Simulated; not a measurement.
# CNO: a relaxation, part 2 of 2

Aim: relax the cell and atoms of CNO.

DFT PBE+D3(BJ), scalar-relativistic, plane waves, PAW. Earlier steps stand in the parts before.

### 4 Relaxation repeated

Input file input.yaml:

```yaml
crystal:
  lattice:
    - [11.4139111031, 0.0, 0.0]
    - [0.0, 4.0807671416, 0.0]
    - [0.0, 0.0, 3.7707291142]
  atoms:
    - { symbol: C, position: [0.8979367825, 0.75, 0.8759652252] }
    - { symbol: C, position: [0.3979367825, 0.75, 0.6240347748] }
    - { symbol: C, position: [0.1020632175, 0.25, 0.1240347748] }
    - { symbol: C, position: [0.6020632175, 0.25, 0.3759652252] }
    - { symbol: "N", position: [0.992206948, 0.75, 1.0470093261], spin: 0.09 }
    - { symbol: "N", position: [0.492206948, 0.75, 0.4529906739], spin: 0.09 }
    - { symbol: "N", position: [0.007793052, 0.25, -0.0470093261], spin: 0.09 }
    - { symbol: "N", position: [0.507793052, 0.25, 0.5470093261], spin: 0.09 }
    - { symbol: O, position: [0.8093646716, 0.75, 0.7226008684], spin: 0.02 }
    - { symbol: O, position: [0.3093646716, 0.75, 0.7773991316], spin: 0.02 }
    - { symbol: O, position: [0.1906353284, 0.25, 0.2773991316], spin: 0.02 }
    - { symbol: O, position: [0.6906353284, 0.25, 0.2226008684], spin: 0.02 }
basis:
  ecutwfc: 420
kpoints:
  mp_grid: { grid: [4, 10, 10] }
hamiltonian:
  xc: pbe
  dispersion: d3bj
scf:
  occupations: { method: gaussian, width: 0.1 }
output:
  forces: true
  stress: true
  eigenvalues: true
  populations: true
  write_density: true
  write_potential: true
  elf: true
  volumetric_format: npy
magnetization:
  spin_polarized: true
relax:
  adjacent_minimum: "off"
  f_tol: 0.005
  max_steps: 80
  cell: { stress_tol: 0.05 }
```

Launch:

```sh
> dft run input.yaml --threads 4 --pin off --max-ram 9216MiB --backend cpu --events-out ev --progress --plain --runs-dir out
```

Output:

```text
Warning: RAYON_NUM_THREADS=4 ignored (pool sized by the plan → 4); use --threads N
Engine: dft, aarch64-unknown-linux-gnu
Pseudopotentials: kind: paw
Pseudopotential: C, paw, valence charge 4, recommended cutoff 420 eV (normal), C.paw
Pseudopotential: N, paw, valence charge 5, recommended cutoff 420 eV (normal), N.paw
Pseudopotential: O, paw, valence charge 6, recommended cutoff 420 eV (normal), O.paw
Functional definition: PBE
  parameter kappa = 0.804
  parameter beta = 0.06672455060314922
  exchange = pbe_x(kappa = kappa, mu = beta*pi^2/3)
  correlation = pbe_c(beta = beta)
Crystal: 12 atoms, lattice volume = 175.631 Å³
Basis set: ecut = 420 eV, 3443 PW (Γ), exchange–correlation on 160×60×54 points (8 copies of the dense FFT grid, shifted against one another)
Bands: 43, of which v1, the nominal top of the filled ones, is band 30 counted from 1 (29 counted from 0)
Symmetry: 8 space group operations
Space group: Pnma (ITA 62), of the structure as read, at distance tolerance 5.6e-5 Å
Magnetic group: BNS 62.441 (UNI 539), of the structure as read, at distance tolerance 5.6e-5 Å
k-points: 108 of 400
Non-local potential: C, projectors of the file, l = 0: 2, l = 1: 2, l = 2: 1
Non-local potential: N, projectors of the file, l = 0: 2, l = 1: 2, l = 2: 1
Non-local potential: O, projectors of the file, l = 0: 2, l = 1: 2, l = 2: 1
PAW form: soft (Blöchl's): semilocal exchange-correlation on the pseudo side does not see the compensation charge
PAW one-centre angular grid: C, 110 points (default); XC on 64 Gauss nodes
PAW one-centre angular grid: N, 110 points (default); XC on 64 Gauss nodes
PAW one-centre angular grid: O, 110 points (default); XC on 64 Gauss nodes
Initial density: superposition of atomic densities (chi_scale 0.1, normalization cell, long waves kept (reshape's long-wave potential 0.46 eV rms))
Starting moments: Σ|m| = 0.44 μB on 8 of 12 sites
Initial wavefunctions: pseudopotential atomic-orbital guess
Functional: x = pbe(κ = 0.804, μ = 0.2195149727645171), c = pbe(β = 0.06672455060314922)
SCF iter   1: F=—  HF=-4804.139336 eV  |F-HF|=—  |Δ(HF+E_count)|=         —  Δρ=5.34e-2 (↑5.09e-2 ↓5.34e-2)  dr2=1.72e1  dr2_m=5.85e-3  M=0.171 μB ∫|m|=0.202 μB  β_m=0.30  ethr=3.10e-3  ⟨swp⟩=5.0  Hψ=37320  notcnv=0  defer=517
preconditioner: auto → Kerker (q_TF=auto, 2.281 Å⁻¹)  [metal: Δε(μ)=0.000 eV  Ē_g=14.653 eV  σ=0.100 eV  W_gap=0.00  n_scr=36 (ndim 8)  ℏωp=21.7 eV  f_vac=0.105  D(μ)=2.99/eV (n_scr^D=14)]
spin=Collinear: Kerker preconditioning applied to the charge; magnetization (m = ρ↑ − ρ↓) channel mixes plain (no charge-response kernel on spin).
SCF iter   2: F=—  HF=-4801.494068 eV  |F-HF|=—  |Δ(HF+E_count)|=    2.65e0  Δρ=3.50e-2 (↑3.33e-2 ↓3.50e-2)  dr2=6.98e0  dr2_m=3.20e-3  M=0.160 μB ∫|m|=0.184 μB  β_m=0.30  ethr=3.10e-3  ⟨swp⟩=2.6  Hψ=17184  notcnv=0  defer=1468
SCF iter   3: F=—  HF=-4799.618217 eV  |F-HF|=—  |Δ(HF+E_count)|=    1.88e0  Δρ=1.29e-2 (↑1.27e-2 ↓1.29e-2)  dr2=9.76e-1  dr2_m=2.14e-3  M=0.142 μB ∫|m|=0.161 μB  β_m=0.30  ethr=3.10e-3  ⟨swp⟩=2.7  Hψ=15340  notcnv=0  defer=1475
SCF iter   4: F=—  HF=-4799.357395 eV  |F-HF|=—  |Δ(HF+E_count)|=   2.61e-1  Δρ=5.93e-3 (↑5.93e-3 ↓5.34e-3)  dr2=2.55e-1  dr2_m=1.39e-3  M=0.129 μB ∫|m|=0.146 μB  β_m=0.30  ethr=1.63e-3  ⟨swp⟩=3.2  Hψ=18650  notcnv=0  defer=1475
SCF iter   5: F=—  HF=-4799.348713 eV  |F-HF|=—  |Δ(HF+E_count)|=   8.68e-3  Δρ=3.19e-3 (↑3.19e-3 ↓3.17e-3)  dr2=1.16e-1  dr2_m=9.12e-4  M=0.119 μB ∫|m|=0.132 μB  β_m=0.30  ethr=4.25e-4  ⟨swp⟩=2.9  Hψ=14405  notcnv=0  defer=1475
SCF iter   6: F=—  HF=-4799.355711 eV  |F-HF|=—  |Δ(HF+E_count)|=   7.00e-3  Δρ=1.71e-3 (↑1.70e-3 ↓1.71e-3)  dr2=2.77e-2  dr2_m=6.18e-4  M=0.109 μB ∫|m|=0.122 μB  β_m=0.30  ethr=1.93e-4  ⟨swp⟩=1.8  Hψ=8827  notcnv=0  defer=1475
SCF iter   7: F=—  HF=-4799.358098 eV  |F-HF|=—  |Δ(HF+E_count)|=   2.39e-3  Δρ=1.35e-3 (↑1.18e-3 ↓1.35e-3)  dr2=9.65e-3  dr2_m=4.54e-4  M=0.101 μB ∫|m|=0.112 μB  β_m=0.30  ethr=4.62e-5  ⟨swp⟩=2.7  Hψ=13847  notcnv=0  defer=1474
SCF iter   8: F=—  HF=-4799.361790 eV  |F-HF|=—  |Δ(HF+E_count)|=   3.69e-3  Δρ=8.48e-4 (↑8.48e-4 ↓4.96e-4)  dr2=3.01e-3  dr2_m=3.49e-4  M=0.093 μB ∫|m|=0.103 μB  β_m=0.30  ethr=1.61e-5  ⟨swp⟩=2.2  Hψ=12977  notcnv=0  defer=1473
Mixer restart at iter 8: flushing history
spin-set hold released at iteration 8 (site moments contracting): the magnetisation degrees of freedom join the quasi-Newton model from the next iteration; the mixer history was flushed
SCF iter   9: F=—  HF=-4799.361813 eV  |F-HF|=—  |Δ(HF+E_count)|=   2.38e-5  Δρ=5.95e-4 (↑5.95e-4 ↓3.96e-4)  dr2=1.54e-3  dr2_m=2.72e-4  M=0.086 μB ∫|m|=0.094 μB  β_m=0.57  ethr=5.01e-6  ⟨swp⟩=1.1  Hψ=8061  notcnv=0  defer=1473
SCF iter  10: F=—  HF=-4799.362306 eV  |F-HF|=—  |Δ(HF+E_count)|=   4.93e-4  Δρ=3.62e-4 (↑3.62e-4 ↓3.16e-4)  dr2=8.25e-4  dr2_m=1.31e-4  M=0.065 μB ∫|m|=0.070 μB  β_m=0.64  ethr=2.57e-6  ⟨swp⟩=1.7  Hψ=10602  notcnv=0  defer=1473
SCF iter  11: F=—  HF=-4799.362570 eV  |F-HF|=—  |Δ(HF+E_count)|=   2.63e-4  Δρ=1.67e-4 (↑1.67e-4 ↓1.61e-4)  dr2=1.05e-4  dr2_m=3.32e-5  M=0.035 μB ∫|m|=0.037 μB  β_m=0.84  ethr=1.37e-6  ⟨swp⟩=2.5  Hψ=13233  notcnv=0  defer=1473
SCF iter  12: F=—  HF=-4799.362620 eV  |F-HF|=—  |Δ(HF+E_count)|=   4.99e-5  Δρ=9.08e-5 (↑5.78e-5 ↓9.08e-5)  dr2=2.82e-5  dr2_m=5.39e-6  M=0.014 μB ∫|m|=0.015 μB  β_m=0.86  ethr=1.75e-7  ⟨swp⟩=2.1  Hψ=13322  notcnv=0  defer=1473
SCF iter  13: F=—  HF=-4799.362650 eV  |F-HF|=—  |Δ(HF+E_count)|=   3.05e-5  Δρ=3.90e-5 (↑3.90e-5 ↓3.10e-5)  dr2=2.29e-6  dr2_m=1.42e-6  M=0.007 μB ∫|m|=0.008 μB  β_m=0.93  ethr=4.70e-8  ⟨swp⟩=2.2  Hψ=14984  notcnv=0  defer=1473
SCF iter  14: F=—  HF=-4799.362656 eV  |F-HF|=—  |Δ(HF+E_count)|=   5.42e-6  Δρ=1.54e-5 (↑1.27e-5 ↓1.54e-5)  dr2=6.73e-7  dr2_m=2.63e-7  M=0.003 μB ∫|m|=0.003 μB  β_m=0.96  ethr=3.82e-9  ⟨swp⟩=2.0  Hψ=13499  notcnv=0  defer=1473
SCF iter  15: F=—  HF=-4799.362656 eV  |F-HF|=—  |Δ(HF+E_count)|=   5.03e-7  Δρ=7.71e-6 (↑7.71e-6 ↓5.93e-6)  dr2=2.02e-7  dr2_m=6.26e-8  M=0.002 μB ∫|m|=0.002 μB  β_m=0.98  ethr=1.12e-9  ⟨swp⟩=2.3  Hψ=13172  notcnv=0  defer=1473
SCF iter  16: F=—  HF=-4799.362656 eV  |F-HF|=—  |Δ(HF+E_count)|=   1.08e-7  Δρ=1.76e-6 (↑1.76e-6 ↓1.58e-6)  dr2=1.33e-8  dr2_m=3.12e-9  M=0.000 μB ∫|m|=0.000 μB  β_m=0.99  ethr=1.67e-10  ⟨swp⟩=16.2  Hψ=71318  notcnv=0
SCF iter  17: F=-4799.362656 eV  HF=-4799.362656 eV  |F-HF|=9.51e-10  |Δ(HF+E_count)|=   1.36e-8  Δρ=3.59e-7 (↑3.59e-7 ↓3.48e-7)  dr2=1.04e-9  dr2_m=5.15e-11  M=0.000 μB ∫|m|=0.000 μB  ethr=2.22e-11  ⟨swp⟩=7.6  Hψ=47388  notcnv=0
WARN: the starting moments were not kept: the SCF closed with an absolute magnetisation of 3.9e-5 μB, where they sum to 0.44 μB in size (8 sites). That is at most 0.1 of that sum. Measured as dr2_m measures the in/out step, that magnetisation stands 3.1e-10 eV from none, at or under the dr2_threshold of 1.0e-7 eV: it is no larger than a step whose dr2_m would equal this threshold. The system may hold no moment; this SCF shows only that its start led to no more than that. To try another start: raise the starting moments (crystal.atoms[].spin, magnetization.per_species, magnetization.initial_magnetization, or on a non-collinear deck that types none of these the spinor_matrix: blocks that start its atoms; where the total moment is fixed, keep their sum and leave initial_magnetization as it is; typed ones take the place of any that the run laid by itself, positive ones on a crystal's lanthanoids without a Hubbard term where scf.initial_density.shell_occupations: [] is typed) or, if the notice of its spin-set hold's release reads "site moments contracting" or "site moments show no strong build", lengthen the hold (scf.mixing.spin_hold: { on: { confirm: 4 } }). Each may lead to a state that holds a moment. A second SCF, from the converged charge density, with the starting moments and any scf.initial_density.shell_occupations laid on it anew, would have followed, and was not run: the deck does not ask for one (magnetization.retry_lost_moments is false, the default). To let it run, set magnetization.retry_lost_moments: true and run the deck again, where that key's refused combinations let it; where memory then withholds it, that run's warning says so.
SCF 1 converged in 17 iterations: F = -4799.362656 eV  dr2 = 1.04e-9
relax step   1: F+E_penalty+E_count = -4799.36265631 eV  Δ(F+E_penalty+E_count) = +0.000e0 eV  max|allowed force component| = 6.069e-2 eV/Å  Δτ_max = 0.0000 Å  P = -0.111 GPa  Ω = 175.631 Å³  (17 SCF iters, dr2 threshold 1.00e-7 eV, accepted)
[... from here on, the SCF cycles and remarks between the steps are left out ...]
relax step   2: F+E_penalty+E_count = -4799.36575379 eV  Δ(F+E_penalty+E_count) = -3.097e-3 eV  max|allowed force component| = 2.110e-2 eV/Å  Δτ_max = 0.0107 Å  P = -0.079 GPa  Ω = 175.271 Å³  energy of the carried Pulay correction = +1.428e-3 eV  (11 SCF iters, dr2 threshold 2.33e-7 eV, accepted)
relax step   3: F+E_penalty+E_count = -4799.36849437 eV  Δ(F+E_penalty+E_count) = -2.741e-3 eV  max|allowed force component| = 1.625e-2 eV/Å  Δτ_max = 0.0032 Å  P = +0.029 GPa  Ω = 174.714 Å³  energy of the carried Pulay correction = +3.645e-3 eV  (10 SCF iters, accepted)
relax step   4: F+E_penalty+E_count = -4799.36742961 eV  Δ(F+E_penalty+E_count) = +1.065e-3 eV  max|allowed force component| = 1.180e-2 eV/Å  Δτ_max = 0.0039 Å  P = +0.018 GPa  Ω = 175.030 Å³  energy of the carried Pulay correction = +2.388e-3 eV  (8 SCF iters, accepted)
relax step   5: F+E_penalty+E_count = -4799.36687013 eV  Δ(F+E_penalty+E_count) = +5.595e-4 eV  max|allowed force component| = 8.461e-3 eV/Å  Δτ_max = 0.0022 Å  P = +0.003 GPa  Ω = 175.186 Å³  energy of the carried Pulay correction = +1.765e-3 eV  (8 SCF iters, accepted)
relax step   6: F+E_penalty+E_count = -4799.36698976 eV  Δ(F+E_penalty+E_count) = -1.196e-4 eV  max|allowed force component| = 4.040e-3 eV/Å  Δτ_max = 0.0005 Å  P = -0.001 GPa  Ω = 175.157 Å³  energy of the carried Pulay correction = +1.880e-3 eV  (6 SCF iters, dr2 threshold 4.47e-9 eV, accepted)
relax step   7: F+E_penalty+E_count = -4799.36453139 eV  Δ(F+E_penalty+E_count) = +2.458e-3 eV  max|allowed force component| = 4.211e-3 eV/Å  Δτ_max = 0.0000 Å  P = -0.021 GPa  Ω = 175.157 Å³  stress off target by 3.03e-2 GPa  SCF on the basis re-selected at this cell (its energy is not comparable with the rows above)  (7 SCF iters)
basis re-selected at this cell: Δ(F+E_penalty+E_count) = +2.458e-3 eV, ΔP = -0.020 GPa vs the last step (what re-selecting the basis moved, of the pressure what is left beyond the Pulay correction that the steps carried, after the strain that the cell walked since its last selection, with what the two solves' SCF thresholds leave and, on support functions, any second-order correction that the steps lacked; it is no measure of the basis error at this ecutwfc). This SCF's stress stands 3.03e-2 GPa from its target on what of the cell is left free (relax.cell.stress_tol is 5.00e-2 GPa) and its largest allowed force component is 4.21e-3 eV/Å (relax.f_tol is 5.00e-3 eV/Å): within both
SCF converged after 7 iterations
Magnetization: 0.0000 μB (30.0000 up, 30.0000 down)
Absolute magnetization: 0.0000 μB (∫|ρ↑−ρ↓|, with the PAW one-centre terms)
Spin contamination: 0.0000 ħ² per cell (⟨S²⟩ above its minimum at these occupations)
Per-site moments (μB) at R_I (Å): [(1.1798505167979828e-8, 0.480334827878668), (1.179850517114376e-8, 0.480334827878667), (1.1798505158170568e-8, 0.4803348278786673), (1.1798505164087765e-8, 0.48033482787866727), (1.3409075721459951e-6, 0.5175585055276131), (1.3409075721460654e-6, 0.5175585055276151), (1.3409075721407437e-6, 0.5175585055276144), (1.3409075721344035e-6, 0.5175585055276148), (1.821604267125929e-7, 0.480334827878668), (1.8216042673490235e-7, 0.480334827878667), (1.8216042669881345e-7, 0.4803348278786673), (1.8216042669172993e-7, 0.48033482787866727)]
Free energy (F): -4799.364531 eV
Harris-Foulkes:  -4799.364531 eV  (|F-HF|=8.19e-11)
Internal energy: -4799.346165 eV  (E = F + TS)
E sigma→0 (E₀):  -4799.355348 eV
Entropy (-TS):   -0.018367 eV (-1.531 meV/atom)
Fermi energy:    0.274392 eV
--- Per-component energies (eV) ---
  E_band       = -501.600002
  E_kinetic    = 1546.735211
  E_local      = -4149.990900  (includes V_loc(G=0)·N_el)
  E_nonlocal   = 494.565282
  E_hartree    = 1372.506806
  E_xc         = -708.946783
  E_vxc        = -893.961593  (∫ρ·V_xc dr)
  E_paw        = -1536.283740  (= ΣΔE_a)
  E_vpaw       = -243.971734  (= ΣTr[D̂ρ^β])
  E_aug_tail   = 0.010097  (compensation charges beyond the density's cutoff)
  E_ewald      = -1816.971408
  E_disp       = -0.970729  (pairwise vdW)
  E_smearing   = -0.018367  (= −TS)
  E_closure    = -0.000000  (closes the sum)
  Σ components = -4799.364531   (vs F -4799.364531, Δ=0.00e0)
--- Forces (eV/Å), atoms counted from 1 ---
  atom   1  C      0.00068525     0.00000000     0.00421055
  atom   2  C      0.00068525    -0.00000000    -0.00421055
  atom   3  C     -0.00068525     0.00000000    -0.00421055
  atom   4  C     -0.00068525     0.00000000     0.00421055
  atom   5  N     -0.00038202     0.00000000    -0.00207144
  atom   6  N     -0.00038202    -0.00000000     0.00207144
  atom   7  N      0.00038202    -0.00000000     0.00207144
  atom   8  N      0.00038202     0.00000000    -0.00207144
  atom   9  O     -0.00020875     0.00000000    -0.00252490
  atom  10  O     -0.00020875    -0.00000000     0.00252490
  atom  11  O      0.00020875    -0.00000000     0.00252490
  atom  12  O      0.00020875     0.00000000    -0.00252490
  max |Σ_I F_I| component: 4.34e-19 eV/Å
--- Stress (GPa, compression-positive) ---
       -0.016680       0.000000       0.000000
        0.000000      -0.030320      -0.000000
        0.000000      -0.000000      -0.017280
  P = ⅓ Tr σ = -0.0214 GPa (-0.214 kbar)
--- Band table (eV; the first three rows and the last of 216) ---
  k-point 0 ↑: bands = ["-22.0913", "-22.0484", "-21.9744", "-21.9302", "-17.9874", "-17.9865", "-15.7309", "-15.7307", "-6.9166", "-6.8566", "-6.8212", "-6.7104", "-6.5874", "-6.4293", "-5.1182", "-5.0548", "-4.9896", "-4.8989", "-4.8190", "-4.6500", "-4.3874", "-4.1542", "-3.7373", "-3.6713", "-3.1939", "-2.7974", "-1.8823", "-1.6360", "-0.2858", "-0.1288", "2.1250", "2.2576", "5.2527", "5.5114", "5.9257", "6.4468", "6.7421", "6.7612", "6.7648", "6.7759", "7.1403", "7.1661", "7.3315"]
[... 3 lines left out ...]
--- Relaxed structure (6 steps of the walk, 6 accepted, 1 SCFs on fresh bases) ---
  F+E_penalty+E_count = -4799.36453139 eV   max|allowed force component| = 4.211e-3 eV/Å   (the final SCF, on the basis selected at the relaxed cell)
  cell:  # Å, volume = 175.1575 Å³
    - [11.500464736104528, -4.4159784900842125e-33, 1.2953536904247023e-32]
    - [-1.578826027079681e-33, 4.069942694846814, 1.543741004255688e-33]
    - [4.798074636886464e-33, 1.4264546217770569e-33, 3.742182969012325]
  atoms:
    - { symbol: C, position: [0.8986998496188828, 0.7500000000000001, 0.8735437010955054] }
    - { symbol: C, position: [0.3986998496188827, 0.7500000000000001, 0.6264562989044944] }
    - { symbol: C, position: [0.10130015038111718, 0.25, 0.12645629890449464] }
    - { symbol: C, position: [0.6013001503811172, 0.25, 0.3735437010955053] }
    - { symbol: N, position: [0.9928506358269413, 0.7500000000000001, 1.0429374865699115] }
    - { symbol: N, position: [0.49285063582694166, 0.7500000000000001, 0.45706251343008814] }
    - { symbol: N, position: [0.007149364173058368, 0.25, -0.04293748656991177] }
    - { symbol: N, position: [0.5071493641730582, 0.25, 0.5429374865699117] }
    - { symbol: O, position: [0.8103502458049705, 0.7500000000000001, 0.7215410121813453] }
    - { symbol: O, position: [0.31035024580497067, 0.7500000000000001, 0.7784589878186545] }
    - { symbol: O, position: [0.18964975419502927, 0.25, 0.2784589878186548] }
    - { symbol: O, position: [0.6896497541950293, 0.25, 0.22154101218134514] }
--- Löwdin populations: 12 sites ---
  site symbol       q [e]    m [muB]
     0      C      3.3670    -0.0000
     1      C      3.3670    -0.0000
     2      C      3.3670    -0.0000
     3      C      3.3670    -0.0000
     4      N      5.2370     0.0000
     5      N      5.2370     0.0000
     6      N      5.2370     0.0000
     7      N      5.2370     0.0000
     8      O      6.1890     0.0000
     9      O      6.1890     0.0000
    10      O      6.1890     0.0000
    11      O      6.1890     0.0000
  spilling = 0.013799 (of n_electrons = 60.000000)
```

It took 4.6 min on 4 threads of Arm Neoverse V1, shared host; peak memory 1.3 GiB.

Relaxation path:

| step | energy from step 1 (eV/cell) | largest force component (eV/Å) | pressure (GPa) | volume (Å³) |
| --- | --- | --- | --- | --- |
| 1 | 0.0000 | 0.0607 | -0.11 | 175.63 |
| 2 | -0.0031 | 0.0211 | -0.08 | 175.27 |
| 3 | -0.0058 | 0.0163 | 0.03 | 174.71 |
| 4 | -0.0048 | 0.0118 | 0.02 | 175.03 |
| 5 | -0.0042 | 0.0085 | 0.00 | 175.19 |
| 6 | -0.0043 | 0.0040 | 0.00 | 175.16 |
| 7 | -0.0019 | 0.0042 | -0.02 | 175.16 |

Step 1 is the start. Step 7 repeats the geometry before it on a plane-wave basis chosen anew for that cell, so its energy need not be comparable with the rows above.

|  | before | after | change |
| --- | --- | --- | --- |
| a (Å) | 11.414 | 11.500 | +0.8 % |
| b (Å) | 4.081 | 4.070 | -0.3 % |
| c (Å) | 3.771 | 3.742 | -0.8 % |
| volume (Å³/atom) | 14.64 | 14.60 | -0.3 % |
| shortest distance (Å) | 1.165 | 1.164 | 0.0 % |
| space group (0.01 Å) | Pnma | Pnma | same |

The run keeps the 8 symmetry operations of the start, so it could not have lowered the symmetry.

Per atom:

| atom | Löwdin electrons |
| --- | --- |
| C1 | 3.37 |
| C2 | 3.37 |
| C3 | 3.37 |
| C4 | 3.37 |
| N5 | 5.24 |
| N6 | 5.24 |
| N7 | 5.24 |
| N8 | 5.24 |
| O9 | 6.19 |
| O10 | 6.19 |
| O11 | 6.19 |
| O12 | 6.19 |

The Löwdin counts miss 0.83 of the 60 electrons, which the atomic orbitals do not span, so they are no charges.

Density in a lattice plane of the grid's cell (edges 11.50 and 3.74 Å, at 0.250 of the third edge), which holds C and N and O.

Values in e/Å³, 6 rows by 12 columns:
```
2.65 0.45 0.05 0.01 0.01 0.03 0.20 0.07 0.03 0.01 0.01 0.15
0.20 0.07 0.03 0.01 0.01 0.15 2.60 0.46 0.05 0.01 0.01 0.03
0.02 0.06 0.50 0.16 0.01 0.23 3.61 1.90 0.48 0.08 0.01 0.01
0.09 0.48 5.06 1.02 0.01 0.08 0.85 1.74 3.71 0.67 0.01 0.01
0.82 1.74 3.67 0.66 0.01 0.01 0.09 0.47 5.10 1.02 0.01 0.08
3.68 1.93 0.46 0.07 0.01 0.01 0.02 0.05 0.45 0.15 0.01 0.23
```
Columns run along the first of these edges and rows up along the second, over one cell in 12 and 6 even steps from the bottom left corner. Atoms in the plane (fractional): C at (0.10, 0.13), C at (0.60, 0.37), N at (0.01, 0.96), N at (0.51, 0.54), O at (0.19, 0.28), O at (0.69, 0.22).

ELF in the same plane.

Ten even steps from ' ' (0.00) to '@' (0.91):
```
@@@@##==..          ..##@@##..              ##@@
%%##::              ##@@@@@@##==..          ..##
      ==%%@@**    ..%%@@--##%%****++--          
--++**%%**%%@@++    ++%%%%@@--++%%%%@@++      ..
%%@@::++%%%%@@++      ..--++**%%**%%@@++    ++%%
::##@@****++--                ==%%@@**    ..%%@@
```
Columns run along the first of these edges and rows up along the second, over one cell in 24 and 6 even steps from the bottom left corner. Atoms in the plane (fractional): C at (0.10, 0.13), C at (0.60, 0.37), N at (0.01, 0.96), N at (0.51, 0.54), O at (0.19, 0.28), O at (0.69, 0.22).

Both are smooth fields of the valence electrons: close to the nuclei they are not physical.

Maxima of ELF outside the ion cores: 0.93 beside N, off the lines to its neighbours, 0.7 Å from N; 0.89 beside O, off the lines to its neighbours, 0.7 Å from O; 0.88 beside C, off the lines to its neighbours, 0.6 Å from C.

### 5 Outcome

This closing draws on all 2 parts. Changes of volume or cell count from the first structure of part 1.

```
            quantity                                                                       value
        relaxed cell  a = 11.500 Å, b = 4.070 Å, c = 3.742 Å, α = 90.00°, β = 90.00°, γ = 90.00°
space group (0.01 Å)                                                               Pnma (No. 62)
              volume                                                               14.60 Å³/atom
     gap on the mesh                                                                none (metal)
```

The volume changed by -34 %, so the start was far from this level's equilibrium or the structure changed its character. The shape changed too: the edges of the input's cell moved by -0.1, -30.0, -5.2 %.
